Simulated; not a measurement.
**NbGe (doublet): relaxing a cheap start**

Where does this start of NbGe (doublet) end when it is relaxed?

Computed with an electronic-structure code, Gaussian basis. Level: UKS PBE0/def2-TZVP.

### Step 1. Starting geometry

2 atoms, charge 0, spin multiplicity 2.

Atoms are counted from 1 here; the program's logs count them from 0.

Bond lengths: Nb1–Ge2 2.650 Å.

The start is set by covalent radii. Sticks and bond lists go by distance. No spin-orbit coupling is included. Elements past krypton take def2 core potentials.  

### Step 2. Relaxation

The input, in.yaml:

```yaml
crystal:
  periodic: [false, false, false]
  atoms:
    - {symbol: Nb, position_ang: [0.000000, 0.000000, 0.000000]}
    - {symbol: Ge, position_ang: [0.000000, 0.000000, 2.650000]}
basis:
  gaussian: {orbitals: def2-TZVP}
magnetization: {spin_polarized: true, initial_magnetization: 1}
hamiltonian: {xc: pbe0}
relax: {f_tol: 0.004, max_steps: 80}
```

On the command line:

```bash
> dft run in.yaml --threads 1 --pin off --events-out ev --progress --plain --max-ram 2176MiB
```

The log of the run:

```text
Functional definition: PBE0
  name "PBE0"
  cite "Adamo & Barone, J. Chem. Phys. 110, 6158 (1999) doi:10.1063/1.478522"
  cite "Perdew, Burke & Ernzerhof, Phys. Rev. Lett. 77, 3865 (1996) doi:10.1103/PhysRevLett.77.3865"
  parent pbe
  parameter a = 0.25
  parameter kappa = 0.804
  parameter beta = 0.06672455060314922
  exchange = (1 - a)*pbe_x(kappa = kappa, mu = beta*pi^2/3) + a*exact_x
  correlation = pbe_c(beta = beta)
711 factors; integrals over basis functions are off by at most 2.7e-4 eV
mean field evaluation 1: about -58053.7102 eV, gradient 1.8e1 eV
mean field evaluation 2: about -58046.4435 eV, gradient 3.8e1 eV
mean field evaluation 4: about -58055.4610 eV, gradient 2.6e0 eV
mean field evaluation 8: about -58055.5462 eV, gradient 3.7e-1 eV
mean field evaluation 16: about -58056.5468 eV, gradient 4.9e-1 eV
mean field evaluation 32: about -58056.7147 eV, gradient 2.1e-4 eV
mean field evaluation 64: about -58056.1926 eV, gradient 1.9e0 eV
mean field evaluation 96: about -58054.1499 eV, gradient 1.5e1 eV
mean field evaluation 128: about -58055.2043 eV, gradient 6.8e0 eV
mean field evaluation 160: about -58056.2626 eV, gradient 1.9e0 eV
mean field evaluation 192: about -58055.7159 eV, gradient 1.0e0 eV
mean field evaluation 224: about -58053.5832 eV, gradient 4.5e0 eV
mean field evaluation 256: about -58056.2238 eV, gradient 4.0e-1 eV
mean field evaluation 288: about -58056.1178 eV, gradient 4.4e0 eV
mean field evaluation 320: about -58056.5842 eV, gradient 1.0e0 eV
mean field evaluation 352: about -58056.2914 eV, gradient 2.5e-1 eV
mean field -58056.71470085 eV, -2133.5449130017 hartree, gradient 1.2e-7 eV, S^2 2.689223; 23 other end points of the search recorded, 0 dependent functions left out
the calculation of the forces begins
reference -58056.71472680 eV, -2133.5449139554 hartree; 23, 22 occupied and 65, 66 virtual orbitals, 711 factors
relax step   1: F+E_penalty+E_count = -58056.71470085 eV  Δ(F+E_penalty+E_count) = +0.000e0 eV  max|allowed force component| = 1.211e0 eV/Å  Δτ_max = 0.0000 Å  (1496 SCF iters, accepted)
these checks for a lower state are left out or cut short: starts, cluster_reference, orbital_swaps, neighbouring_geometries, increment
711 factors; integrals over basis functions are off by at most 3.5e-4 eV
mean field evaluation 384: about -58056.5178 eV, gradient 2.9e-1 eV
mean field -58056.84059444 eV, -2133.5495395057 hartree, gradient 2.0e-8 eV, S^2 2.463027; 1 other end points of the search recorded, 0 dependent functions left out
the calculation of the forces begins
reference -58056.84061985 eV, -2133.5495404396 hartree; 23, 22 occupied and 65, 66 virtual orbitals, 711 factors
relax step   2: F+E_penalty+E_count = -58056.84059444 eV  Δ(F+E_penalty+E_count) = -1.259e-1 eV  max|allowed force component| = 8.160e-2 eV/Å  Δτ_max = 0.0886 Å  (293 SCF iters, accepted)
these checks for a lower state are left out or cut short: starts, cluster_reference, orbital_swaps, neighbouring_geometries, increment
711 factors; integrals over basis functions are off by at most 3.6e-4 eV
mean field evaluation 416: about -58056.5784 eV, gradient 1.5e-1 eV
mean field -58056.84091587 eV, -2133.5495513182 hartree, gradient 1.4e-8 eV, S^2 2.442122; 1 other end points of the search recorded, 0 dependent functions left out
the calculation of the forces begins
reference -58056.84094125 eV, -2133.5495522508 hartree; 23, 22 occupied and 65, 66 virtual orbitals, 711 factors
relax step   3: F+E_penalty+E_count = -58056.84091587 eV  Δ(F+E_penalty+E_count) = -3.214e-4 eV  max|allowed force component| = 3.225e-2 eV/Å  Δτ_max = 0.0064 Å  (287 SCF iters, accepted)
these checks for a lower state are left out or cut short: starts, cluster_reference, orbital_swaps, neighbouring_geometries, increment
711 factors; integrals over basis functions are off by at most 3.6e-4 eV
mean field -58056.84097261 eV, -2133.5495534031 hartree, gradient 2.3e-8 eV, S^2 2.447495; 1 other end points of the search recorded, 0 dependent functions left out
the calculation of the forces begins
reference -58056.84099799 eV, -2133.5495543360 hartree; 23, 22 occupied and 65, 66 virtual orbitals, 711 factors
relax step   4: F+E_penalty+E_count = -58056.84097261 eV  Δ(F+E_penalty+E_count) = -5.673e-5 eV  max|allowed force component| = 2.929e-3 eV/Å  Δτ_max = 0.0016 Å  (248 SCF iters, accepted)
711 factors; integrals over basis functions are off by at most 3.6e-4 eV
mean field evaluation 448: about -58052.6811 eV, gradient 2.5e1 eV
mean field evaluation 480: about -58056.8402 eV, gradient 1.3e-1 eV
mean field evaluation 512: about -58056.6702 eV, gradient 4.8e-1 eV
mean field evaluation 544: about -58056.1951 eV, gradient 5.7e-1 eV
mean field evaluation 576: about -57968.9784 eV, gradient 1.1e2 eV
mean field evaluation 608: about -58056.5721 eV, gradient 1.9e0 eV
mean field evaluation 640: about -58049.6341 eV, gradient 1.0e1 eV
mean field evaluation 672: about -58055.5148 eV, gradient 5.9e0 eV
mean field evaluation 704: about -58056.7283 eV, gradient 8.9e-1 eV
mean field evaluation 736: about -58056.8114 eV, gradient 4.2e-1 eV
mean field -58056.84097261 eV, -2133.5495534031 hartree, gradient 2.3e-8 eV, S^2 2.447495; 21 other end points of the search recorded, 0 dependent functions left out
the calculation of the forces begins
reference -58056.84099799 eV, -2133.5495543360 hartree; 23, 22 occupied and 65, 66 virtual orbitals, 711 factors
Total energy: -58056.84099799 eV, -2133.5495543360 hartree
Atom 0 at    -0.000000    -0.000000     0.093384 Å, force     0.000000    -0.000000    -0.002929 eV/Å
Atom 1 at     0.000000     0.000000     2.556616 Å, force    -0.000000     0.000000     0.002929 eV/Å
Dipole moment:    -0.000000     0.000000    -0.623963 e Å
```

Run time: 2.2 min. Hardware: 1 thread of Intel Xeon 6975P-C, shared host; peak memory 0.3 GiB.

Step by step:

| step | energy from step 1 (eV) | largest force component (eV/Å) |
| --- | --- | --- |
| 1 | 0.0000 | 1.2113 |
| 2 | -0.1259 | 0.0816 |
| 3 | -0.1262 | 0.0323 |
| 4 | -0.1263 | 0.0029 |

The bond:

| bond | before (Å) | after (Å) | change (Å) |
| --- | --- | --- | --- |
| Nb1–Ge2 | 2.650 | 2.463 | -0.187 |

Mulliken charges at the end point, from the report:

```csv
atom,value (e)
Nb1,0.20
Ge2,-0.20
```

At the end: Bond lengths: Nb1–Ge2 2.463 Å.

### Step 3. Results

| quantity | value |
| --- | --- |
| steps | 4 |
| energy gained | 0.126 eV |
| shift from the start (rms) | 0.093 Å |
| total energy | -58056.8410 eV |
| dipole moment | 3.00 D |
| ⟨S²⟩ | 2.447 |

**Reading.** The bonds of the start are those of the end. Nb1–Ge2 went from 2.650 to 2.463 Å. The determinant is spin-contaminated (excess 1.70). 
